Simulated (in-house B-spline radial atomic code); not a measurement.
# Br⁴⁺: a fraction of an electron removed from 4p

The exact energy is linear between whole electron numbers. How far does revTPSS stray from that for Br⁴⁺, with charge removed from 4p step by step?

Method: scalar-relativistic (spin-free one-electron X2C) revTPSS, spin-polarised, spherical fractional occupations, Fermi nucleus, basis-set limit. Code: in-house B-spline radial atomic code version 1.

**Measured values to compare with.**

From NIST Atomic Spectra Database: ionisation energy of Br⁴⁺ 59.595 ± 0.025 eV.

The runs below are set against these values where they give the same quantity.

## Step 1: The atom as given

| Quantity | Value |
| --- | --- |
| element | bromine (Z = 35) |
| charge | +4 |
| electrons | 31 |
| configuration | [Ar] 3d10 4s2 4p1 |
| Hamiltonian | scalar-relativistic (X2C) |
| nucleus | Fermi, rms radius 4.163 fm |

The outer shells:

[Ar] 3d10 4s2 4p1
```
[Ar] core
3d [↑↓][↑↓][↑↓][↑↓][↑↓]
4s [↑↓]
4p [↑ ][  ][  ]
```

Where spins are not typed, each open shell is filled with up spins first.

## Step 2: The start, at fraction 0

Settings, as recorded:

```ini
Z = 35
electrons = 31.0
configuration = [Ar] 3d10 4s2 4p1
hamiltonian = x2c
method = revtpss,revtpss
spin_polarised = True
nucleus = fermi
rms_radius = 4.1629
mass_number = 79
atomic_mass = 78.918337574
speed_of_light = 137.035999084
```

The program writes no log. Results of the run, from its result record (rounded, main fields):

```text
{
  "status": "converged",
  "scf [iteration, energy, orbital gradient]": [
    [1, -2601.36487474, 0.0541],
    [2, -2601.36735914, 0.00233],
    [3, -2601.3674536, 0.000597],
    [4, -2601.36745406, 0.00027],
    [5, -2601.36745418, 2.63e-05],
    [6, -2601.36745418, 1.69e-06],
    [7, -2601.36745418, 7.98e-08]
  ],
  "energy [hartree]": {"total": -2601.36745418, "kinetic": 2667.36803975, "nuclear": -6222.2449287, "coulomb": 1044.11431992, "xc": -90.6048851513},
  "orbitals [hartree, bohr; first row names the columns]": [
    ["name", "occ", "eps", "<r>", "<r^2>", "<1/r>", "r_max"],
    ["1s up", 1.0, -491.68176, 0.042301, 0.0024213, 36.515, 0.027419],
    ["1s down", 1.0, -491.67863, 0.0423, 0.0024213, 36.516, 0.027419],
    ["2s up", 1.0, -65.774891, 0.18903, 0.042203, 8.0455, 0.15894],
    ["2s down", 1.0, -65.773572, 0.18903, 0.042202, 8.0454, 0.15895],
    ["2p up", 3.0, -58.162617, 0.16533, 0.033467, 7.7404, 0.12728],
    ["2p down", 3.0, -58.159499, 0.16533, 0.033467, 7.7403, 0.12729],
    ["3s up", 1.0, -10.795013, 0.55053, 0.34864, 2.6197, 0.4837],
    ["3s down", 1.0, -10.791177, 0.5505, 0.34853, 2.6194, 0.48379],
    ["3p up", 3.0, -8.3876941, 0.56334, 0.37163, 2.4454, 0.48108],
    ["3p down", 3.0, -8.3829778, 0.56313, 0.37121, 2.4457, 0.48118],
    ["3d up", 5.0, -4.4320722, 0.58636, 0.42479, 2.1602, 0.4307],
    ["3d down", 5.0, -4.4248706, 0.58482, 0.42188, 2.1633, 0.43068],
    ["4s up", 1.0, -2.5056283, 1.509, 2.5636, 0.8834, 1.3551],
    ["4s down", 1.0, -2.4380096, 1.508, 2.5655, 0.88716, 1.3484],
    ["4p up", 1.0, -1.947103, 1.6876, 3.2225, 0.77823, 1.4996]
  ],
  "sum_r [bohr^k]": {"-1": 179.6426, "1": 16.49552, "2": 15.80066}
}
```

Run time: 0.35 s. Hardware: 1 thread, shared host.

Meta-GGA runs start from a PBE run whose iterations are not counted.

## Step 3: 0.08 electron removed from 4p

The settings differ from step 2 so:

```diff
@@ -1,4 +1,4 @@
 Z = 35
-electrons = 31.0
-configuration = [Ar] 3d10 4s2 4p1
+electrons = 30.92
+configuration = [Ar] 3d10 4s2 4p0.92
 hamiltonian = x2c
```

Result record:

```text
{
  "status": "converged",
  "scf [iteration, energy, orbital gradient]": [
    [1, -2601.20770804, 0.0541],
    [2, -2601.21017931, 0.00231],
    [3, -2601.21027162, 0.000598],
    [4, -2601.21027208, 0.00027],
    [5, -2601.2102722, 2.63e-05],
    [6, -2601.2102722, 1.62e-06],
    [7, -2601.2102722, 8.08e-08]
  ],
  "energy [hartree]": {"total": -2601.2102722, "kinetic": 2667.21239378, "nuclear": -6220.4946392, "coulomb": 1042.63889927, "xc": -90.5669260519},
  "orbitals [hartree, bohr; first row names the columns]": [
    ["name", "occ", "eps", "<r>"],
    ["1s up", 1.0, -491.73176, 0.042301],
    ["1s down", 1.0, -491.72886, 0.0423],
    ["2s up", 1.0, -65.823648, 0.18903],
    ["2s down", 1.0, -65.822428, 0.18903],
    ["2p up", 3.0, -58.211467, 0.16533],
    ["2p down", 3.0, -58.208578, 0.16533],
    ["3s up", 1.0, -10.842708, 0.55051],
    ["3s down", 1.0, -10.839136, 0.55048],
    ["3p up", 3.0, -8.4353124, 0.56329],
    ["3p down", 3.0, -8.4309166, 0.5631],
    ["3d up", 5.0, -4.4793776, 0.58613],
    ["3d down", 5.0, -4.4726658, 0.58469],
    ["4s up", 1.0, -2.5430061, 1.5056],
    ["4s down", 1.0, -2.4797161, 1.5046],
    ["4p up", 0.92, -1.9824502, 1.6825]
  ],
  "sum_r [bohr^k]": {"-1": 179.5926, "1": 16.34706, "2": 15.49712},
  "energy_minus_base [hartree]": 0.157181979
}
```

It took 0.21 s on 1 thread, shared host.

energy_minus_base is the energy less that of the reference run.

## Step 4: 0.23 electron removed from 4p

The settings differ from step 3 so:

```diff
@@ -1,4 +1,4 @@
 Z = 35
-electrons = 30.92
-configuration = [Ar] 3d10 4s2 4p0.92
+electrons = 30.77
+configuration = [Ar] 3d10 4s2 4p0.77
 hamiltonian = x2c
```

Result record:

```text
{
  "status": "converged",
  "scf [iteration, energy, orbital gradient]": [
    [1, -2600.90539787, 0.0541],
    [2, -2600.90784497, 0.00224],
    [3, -2600.9079317, 0.000599],
    [4, -2600.90793216, 0.00027],
    [5, -2600.90793227, 2.64e-05],
    [6, -2600.90793228, 1.55e-06],
    [7, -2600.90793228, 7.96e-08]
  ],
  "energy [hartree]": {"total": -2600.90793228, "kinetic": 2666.91291119, "nuclear": -6217.18534407, "coulomb": 1039.86065984, "xc": -90.4961592341},
  "orbitals [hartree, bohr; first row names the columns]": [
    ["name", "occ", "eps", "<r>"],
    ["1s up", 1.0, -491.8263, 0.042301],
    ["1s down", 1.0, -491.82383, 0.0423],
    ["2s up", 1.0, -65.915777, 0.18903],
    ["2s down", 1.0, -65.914747, 0.18903],
    ["2p up", 3.0, -58.303777, 0.16532],
    ["2p down", 3.0, -58.301326, 0.16532],
    ["3s up", 1.0, -10.932785, 0.55047],
    ["3s down", 1.0, -10.929726, 0.55044],
    ["3p up", 3.0, -8.5252404, 0.56321],
    ["3p down", 3.0, -8.5214687, 0.56303],
    ["3d up", 5.0, -4.5687004, 0.58568],
    ["3d down", 5.0, -4.5629415, 0.58444],
    ["4s up", 1.0, -2.6131145, 1.4993],
    ["4s down", 1.0, -2.558345, 1.4984],
    ["4p up", 0.77, -2.0487504, 1.6732]
  ],
  "sum_r [bohr^k]": {"-1": 179.4981, "1": 16.07093, "2": 14.93741},
  "energy_minus_base [hartree]": 0.459521904
}
```

Wall time 0.22 s (1 thread, shared host).

## Step 5: 0.37 electron removed from 4p

The settings differ from step 4 so:

```diff
@@ -1,4 +1,4 @@
 Z = 35
-electrons = 30.77
-configuration = [Ar] 3d10 4s2 4p0.77
+electrons = 30.63
+configuration = [Ar] 3d10 4s2 4p0.63
 hamiltonian = x2c
```

Result record:

```text
{
  "status": "converged",
  "scf [iteration, energy, orbital gradient]": [
    [1, -2600.61426934, 0.0541],
    [2, -2600.61669425, 0.00221],
    [3, -2600.61677636, 0.000599],
    [4, -2600.61677682, 0.000269],
    [5, -2600.61677693, 2.65e-05],
    [6, -2600.61677693, 1.54e-06],
    [7, -2600.61677693, 7.58e-08]
  ],
  "energy [hartree]": {"total": -2600.61677694, "kinetic": 2666.6243953, "nuclear": -6214.06466939, "coulomb": 1037.25417742, "xc": -90.4306802633},
  "orbitals [hartree, bohr; first row names the columns]": [
    ["name", "occ", "eps", "<r>"],
    ["1s up", 1.0, -491.91544, 0.0423],
    ["1s down", 1.0, -491.91339, 0.0423],
    ["2s up", 1.0, -66.002589, 0.18903],
    ["2s down", 1.0, -66.00174, 0.18903],
    ["2p up", 3.0, -58.390763, 0.16532],
    ["2p down", 3.0, -58.388733, 0.16532],
    ["3s up", 1.0, -11.017611, 0.55043],
    ["3s down", 1.0, -11.015052, 0.5504],
    ["3p up", 3.0, -8.6099186, 0.56312],
    ["3p down", 3.0, -8.6067583, 0.56297],
    ["3d up", 5.0, -4.6527911, 0.58525],
    ["3d down", 5.0, -4.647965, 0.5842],
    ["4s up", 1.0, -2.6785151, 1.4934],
    ["4s down", 1.0, -2.6322235, 1.4927],
    ["4p up", 0.63, -2.1105999, 1.6646]
  ],
  "sum_r [bohr^k]": {"-1": 179.409, "1": 15.81576, "2": 14.42571},
  "energy_minus_base [hartree]": 0.750677246
}
```

Wall time 0.22 s (1 thread, shared host).

## Step 6: 0.38 electron removed from 4p

The settings differ from step 5 so:

```diff
@@ -1,4 +1,4 @@
 Z = 35
-electrons = 30.63
-configuration = [Ar] 3d10 4s2 4p0.63
+electrons = 30.62
+configuration = [Ar] 3d10 4s2 4p0.62
 hamiltonian = x2c
```

Result record:

```text
{
  "status": "converged",
  "scf [iteration, energy, orbital gradient]": [
    [1, -2600.59314304, 0.0541],
    [2, -2600.59556638, 0.00221],
    [3, -2600.59564827, 0.000599],
    [4, -2600.59564874, 0.000269],
    [5, -2600.59564885, 2.65e-05],
    [6, -2600.59564885, 1.53e-06],
    [7, -2600.59564885, 7.55e-08]
  ],
  "energy [hartree]": {"total": -2600.59564885, "kinetic": 2666.60345437, "nuclear": -6213.84059224, "coulomb": 1037.06751617, "xc": -90.4260271538},
  "orbitals [hartree, bohr; first row names the columns]": [
    ["name", "occ", "eps", "<r>"],
    ["1s up", 1.0, -491.92184, 0.0423],
    ["1s down", 1.0, -491.91982, 0.0423],
    ["2s up", 1.0, -66.00882, 0.18903],
    ["2s down", 1.0, -66.007984, 0.18903],
    ["2p up", 3.0, -58.397006, 0.16532],
    ["2p down", 3.0, -58.395007, 0.16532],
    ["3s up", 1.0, -11.023697, 0.55043],
    ["3s down", 1.0, -11.021175, 0.5504],
    ["3p up", 3.0, -8.6159943, 0.56312],
    ["3p down", 3.0, -8.6128787, 0.56297],
    ["3d up", 5.0, -4.6588239, 0.58521],
    ["3d down", 5.0, -4.6540661, 0.58419],
    ["4s up", 1.0, -2.6831832, 1.493],
    ["4s down", 1.0, -2.6375183, 1.4923],
    ["4p up", 0.62, -2.1150147, 1.664]
  ],
  "sum_r [bohr^k]": {"-1": 179.4026, "1": 15.79763, "2": 14.38954},
  "energy_minus_base [hartree]": 0.771805331
}
```

Run time: 0.21 s. Hardware: 1 thread, shared host.

## Step 7: 0.5 electron removed from 4p

The settings differ from step 6 so:

```diff
@@ -1,4 +1,4 @@
 Z = 35
-electrons = 30.62
-configuration = [Ar] 3d10 4s2 4p0.62
+electrons = 30.5
+configuration = [Ar] 3d10 4s2 4p0.5
 hamiltonian = x2c
```

Result record:

```text
{
  "status": "converged",
  "scf [iteration, energy, orbital gradient]": [
    [1, -2600.33617353, 0.0541],
    [2, -2600.33857848, 0.00231],
    [3, -2600.33866987, 0.0006],
    [4, -2600.33867033, 0.000269],
    [5, -2600.33867044, 2.65e-05],
    [6, -2600.33867044, 1.48e-06],
    [7, -2600.33867044, 7.14e-08]
  ],
  "energy [hartree]": {"total": -2600.33867045, "kinetic": 2666.34871284, "nuclear": -6211.1395957, "coulomb": 1034.82268097, "xc": -90.3704685616},
  "orbitals [hartree, bohr; first row names the columns]": [
    ["name", "occ", "eps", "<r>"],
    ["1s up", 1.0, -491.99898, 0.0423],
    ["1s down", 1.0, -491.99733, 0.0423],
    ["2s up", 1.0, -66.083902, 0.18903],
    ["2s down", 1.0, -66.083224, 0.18903],
    ["2p up", 3.0, -58.472243, 0.16532],
    ["2p down", 3.0, -58.470614, 0.16532],
    ["3s up", 1.0, -11.097017, 0.55039],
    ["3s down", 1.0, -11.094943, 0.55036],
    ["3p up", 3.0, -8.6891811, 0.56304],
    ["3p down", 3.0, -8.6866152, 0.56291],
    ["3d up", 5.0, -4.7314874, 0.58483],
    ["3d down", 5.0, -4.7275679, 0.58398],
    ["4s up", 1.0, -2.7391445, 1.488],
    ["4s down", 1.0, -2.7012367, 1.4874],
    ["4p up", 0.5, -2.167941, 1.6568]
  ],
  "sum_r [bohr^k]": {"-1": 179.3255, "1": 15.58096, "2": 13.95944},
  "energy_minus_base [hartree]": 1.02878374
}
```

Wall time 0.22 s (1 thread, shared host).

## Step 8: 0.59 electron removed from 4p

The settings differ from step 7 so:

```diff
@@ -1,4 +1,4 @@
 Z = 35
-electrons = 30.5
-configuration = [Ar] 3d10 4s2 4p0.5
+electrons = 30.41
+configuration = [Ar] 3d10 4s2 4p0.41
 hamiltonian = x2c
```

Result record:

```text
{
  "status": "converged",
  "scf [iteration, energy, orbital gradient]": [
    [1, -2600.13928981, 0.0541],
    [2, -2600.14168116, 0.00231],
    [3, -2600.14177213, 0.000601],
    [4, -2600.1417726, 0.000269],
    [5, -2600.14177271, 2.66e-05],
    [6, -2600.14177271, 1.42e-06],
    [7, -2600.14177271, 7.06e-08]
  ],
  "energy [hartree]": {"total": -2600.14177271, "kinetic": 2666.15347602, "nuclear": -6209.09931991, "coulomb": 1033.13323889, "xc": -90.3291677088},
  "orbitals [hartree, bohr; first row names the columns]": [
    ["name", "occ", "eps", "<r>"],
    ["1s up", 1.0, -492.05725, 0.0423],
    ["1s down", 1.0, -492.05589, 0.0423],
    ["2s up", 1.0, -66.140585, 0.18903],
    ["2s down", 1.0, -66.140027, 0.18903],
    ["2p up", 3.0, -58.529045, 0.16532],
    ["2p down", 3.0, -58.5277, 0.16532],
    ["3s up", 1.0, -11.152345, 0.55037],
    ["3s down", 1.0, -11.15062, 0.55034],
    ["3p up", 3.0, -8.7444062, 0.56298],
    ["3p down", 3.0, -8.742268, 0.56287],
    ["3d up", 5.0, -4.7863082, 0.58453],
    ["3d down", 5.0, -4.7830409, 0.58382],
    ["4s up", 1.0, -2.7810247, 1.4842],
    ["4s down", 1.0, -2.749241, 1.4837],
    ["4p up", 0.41, -2.207554, 1.6515]
  ],
  "sum_r [bohr^k]": {"-1": 179.2672, "1": 15.41958, "2": 13.64148},
  "energy_minus_base [hartree]": 1.22568147
}
```

Run time: 0.22 s. Hardware: 1 thread, shared host.

## Step 9: 0.73 electron removed from 4p

The settings differ from step 8 so:

```diff
@@ -1,4 +1,4 @@
 Z = 35
-electrons = 30.41
-configuration = [Ar] 3d10 4s2 4p0.41
+electrons = 30.27
+configuration = [Ar] 3d10 4s2 4p0.27
 hamiltonian = x2c
```

Result record:

```text
{
  "status": "converged",
  "scf [iteration, energy, orbital gradient]": [
    [1, -2599.82595067, 0.0541],
    [2, -2599.82832129, 0.0023],
    [3, -2599.82841149, 0.000602],
    [4, -2599.82841196, 0.000269],
    [5, -2599.82841207, 2.67e-05],
    [6, -2599.82841208, 1.29e-06],
    [7, -2599.82841208, 1.08e-07]
  ],
  "energy [hartree]": {"total": -2599.82841208, "kinetic": 2665.84266629, "nuclear": -6205.90109265, "coulomb": 1030.49565154, "xc": -90.2656372485},
  "orbitals [hartree, bohr; first row names the columns]": [
    ["name", "occ", "eps", "<r>"],
    ["1s up", 1.0, -492.14859, 0.0423],
    ["1s down", 1.0, -492.14768, 0.0423],
    ["2s up", 1.0, -66.229385, 0.18903],
    ["2s down", 1.0, -66.229016, 0.18903],
    ["2p up", 3.0, -58.618035, 0.16532],
    ["2p down", 3.0, -58.617139, 0.16532],
    ["3s up", 1.0, -11.238981, 0.55032],
    ["3s down", 1.0, -11.237818, 0.5503],
    ["3p up", 3.0, -8.8308731, 0.56288],
    ["3p down", 3.0, -8.8294283, 0.56281],
    ["3d up", 5.0, -4.872125, 0.58405],
    ["3d down", 5.0, -4.8699153, 0.58356],
    ["4s up", 1.0, -2.8459528, 1.4783],
    ["4s down", 1.0, -2.8242706, 1.4781],
    ["4p up", 0.27, -2.2689809, 1.6434]
  ],
  "sum_r [bohr^k]": {"-1": 179.1759, "1": 15.17043, "2": 13.15449},
  "energy_minus_base [hartree]": 1.5390421
}
```

It took 0.22 s on 1 thread, shared host.

## Step 10: 0.78 electron removed from 4p

The settings differ from step 9 so:

```diff
@@ -1,4 +1,4 @@
 Z = 35
-electrons = 30.27
-configuration = [Ar] 3d10 4s2 4p0.27
+electrons = 30.22
+configuration = [Ar] 3d10 4s2 4p0.22
 hamiltonian = x2c
```

Result record:

```text
{
  "status": "converged",
  "scf [iteration, energy, orbital gradient]": [
    [1, -2599.71196235, 0.054],
    [2, -2599.71432573, 0.0023],
    [3, -2599.71441561, 0.000603],
    [4, -2599.71441609, 0.000269],
    [5, -2599.7144162, 2.68e-05],
    [6, -2599.7144162, 1.23e-06],
    [7, -2599.7144162, 1.24e-07]
  ],
  "energy [hartree]": {"total": -2599.7144162, "kinetic": 2665.72957074, "nuclear": -6204.75172233, "coulomb": 1029.55091646, "xc": -90.2431810646},
  "orbitals [hartree, bohr; first row names the columns]": [
    ["name", "occ", "eps", "<r>"],
    ["1s up", 1.0, -492.18141, 0.0423],
    ["1s down", 1.0, -492.18066, 0.0423],
    ["2s up", 1.0, -66.261282, 0.18903],
    ["2s down", 1.0, -66.260981, 0.18903],
    ["2p up", 3.0, -58.65, 0.16532],
    ["2p down", 3.0, -58.649268, 0.16532],
    ["3s up", 1.0, -11.270087, 0.5503],
    ["3s down", 1.0, -11.269132, 0.55028],
    ["3p up", 3.0, -8.8619174, 0.56285],
    ["3p down", 3.0, -8.860729, 0.56278],
    ["3d up", 5.0, -4.9029305, 0.58387],
    ["3d down", 5.0, -4.9011121, 0.58347],
    ["4s up", 1.0, -2.8690618, 1.4763],
    ["4s down", 1.0, -2.8511692, 1.4761],
    ["4p up", 0.22, -2.2908503, 1.6405]
  ],
  "sum_r [bohr^k]": {"-1": 179.1431, "1": 15.08198, "2": 12.98276},
  "energy_minus_base [hartree]": 1.65303798
}
```

Run time: 0.22 s. Hardware: 1 thread, shared host.

## Step 11: 0.92 electron removed from 4p

The settings differ from step 10 so:

```diff
@@ -1,4 +1,4 @@
 Z = 35
-electrons = 30.22
-configuration = [Ar] 3d10 4s2 4p0.22
+electrons = 30.08
+configuration = [Ar] 3d10 4s2 4p0.08
 hamiltonian = x2c
```

Result record:

```text
{
  "status": "converged",
  "scf [iteration, energy, orbital gradient]": [
    [1, -2599.38698893, 0.054],
    [2, -2599.38933276, 0.0023],
    [3, -2599.3894216, 0.000604],
    [4, -2599.38942209, 0.000269],
    [5, -2599.3894222, 2.7e-05],
    [6, -2599.3894222, 1.04e-06],
    [7, -2599.3894222, 1.76e-07]
  ],
  "energy [hartree]": {"total": -2599.3894222, "kinetic": 2665.40706447, "nuclear": -6201.51371964, "coulomb": 1026.89826741, "xc": -90.181034451},
  "orbitals [hartree, bohr; first row names the columns]": [
    ["name", "occ", "eps", "<r>"],
    ["1s up", 1.0, -492.27387, 0.0423],
    ["1s down", 1.0, -492.2736, 0.0423],
    ["2s up", 1.0, -66.351093, 0.18902],
    ["2s down", 1.0, -66.350983, 0.18902],
    ["2p up", 3.0, -58.74001, 0.16531],
    ["2p down", 3.0, -58.73974, 0.16531],
    ["3s up", 1.0, -11.357643, 0.55025],
    ["3s down", 1.0, -11.357287, 0.55024],
    ["3p up", 3.0, -8.9492905, 0.56274],
    ["3p down", 3.0, -8.9488465, 0.56271],
    ["3d up", 5.0, -4.989614, 0.58336],
    ["3d down", 5.0, -4.9889334, 0.58321],
    ["4s up", 1.0, -2.9335007, 1.4705],
    ["4s down", 1.0, -2.926761, 1.4705],
    ["4p up", 0.08, -2.3518631, 1.6327]
  ],
  "sum_r [bohr^k]": {"-1": 179.0506, "1": 14.83582, "2": 12.50784},
  "energy_minus_base [hartree]": 1.97803198
}
```

It took 0.22 s on 1 thread, shared host.

## Step 12: 1 electron removed from 4p

The settings differ from step 11 so:

```diff
@@ -1,4 +1,4 @@
 Z = 35
-electrons = 30.08
-configuration = [Ar] 3d10 4s2 4p0.08
+electrons = 30.0
+configuration = [Ar] 3d10 4s2
 hamiltonian = x2c
```

Result record:

```text
{
  "status": "converged",
  "scf [iteration, energy, orbital gradient]": [
    [1, -2599.19746181, 0.054],
    [2, -2599.19979526, 0.00229],
    [3, -2599.19988338, 0.000606],
    [4, -2599.19988387, 0.000269],
    [5, -2599.19988398, 2.7e-05],
    [6, -2599.19988398, 9.11e-07],
    [7, -2599.19988398, 2.11e-07]
  ],
  "energy [hartree]": {"total": -2599.19988398, "kinetic": 2665.21892498, "nuclear": -6199.65049645, "coulomb": 1025.37773664, "xc": -90.1460491487},
  "orbitals [hartree, bohr; up spins, the down spins are equal]": [
    ["name", "occ", "eps", "<r>"],
    ["1s up", 1.0, -492.32707, 0.0423],
    ["2s up", 1.0, -66.402741, 0.18902],
    ["2p up", 3.0, -58.791773, 0.16531],
    ["3s up", 1.0, -11.407972, 0.55022],
    ["3p up", 3.0, -8.9995104, 0.56268],
    ["3d up", 5.0, -5.0394247, 0.58306],
    ["4s up", 1.0, -2.9701317, 1.4673]
  ],
  "sum_r [bohr^k]": {"-1": 178.9974, "1": 14.69611, "2": 12.2403},
  "energy_minus_base [hartree]": 2.1675702
}
```

Wall time 0.22 s (1 thread, shared host).

## Step 13: Results

| fraction | energy change (eV) | less the straight line (eV) | level 4p up (eV) | sum of <r²> (bohr²) |
| --- | --- | --- | --- | --- |
| 0 | 0.0000 | 0.0000 | -52.983 | 15.801 |
| 0.08 | 4.2771 | -0.4415 | -53.945 | 15.497 |
| 0.23 | 12.5042 | -1.0618 | -55.749 | 14.937 |
| 0.37 | 20.4270 | -1.3966 | -57.432 | 14.426 |
| 0.38 | 21.0019 | -1.4115 | -57.552 | 14.390 |
| 0.5 | 27.9946 | -1.4967 | -58.993 | 13.959 |
| 0.59 | 33.3525 | -1.4472 | -60.071 | 13.641 |
| 0.73 | 41.8795 | -1.1778 | -61.742 | 13.154 |
| 0.78 | 44.9815 | -1.0250 | -62.337 | 12.983 |
| 0.92 | 53.8250 | -0.4390 | -63.997 | 12.508 |
| 1 | 58.9826 | 0.0000 | empty | 12.240 |

What this shows: From fraction 0 to 1 the energy changes by 58.983 eV. It sags under the straight line by up to 1.50 eV (at 0.5); exact theory is straight between whole electron numbers, so this convex bend is an error (delocalisation) that favours fractional charges. Slater's transition state, the slope from the orbital energy at fraction 0.5 (Janak's theorem), gives 58.993 eV for the whole step. The tabulated ionisation energy is 59.595 ± 0.025 eV (measured; NIST Atomic Spectra Database), so the whole step is off by -0.61 eV, and minus the highest level at fraction 0 (52.983 eV) by -6.61 eV. Spin-orbit coupling is left out. Open shells are averaged (over orientations, and over spins where the run is restricted), while tables refer to the lowest levels.
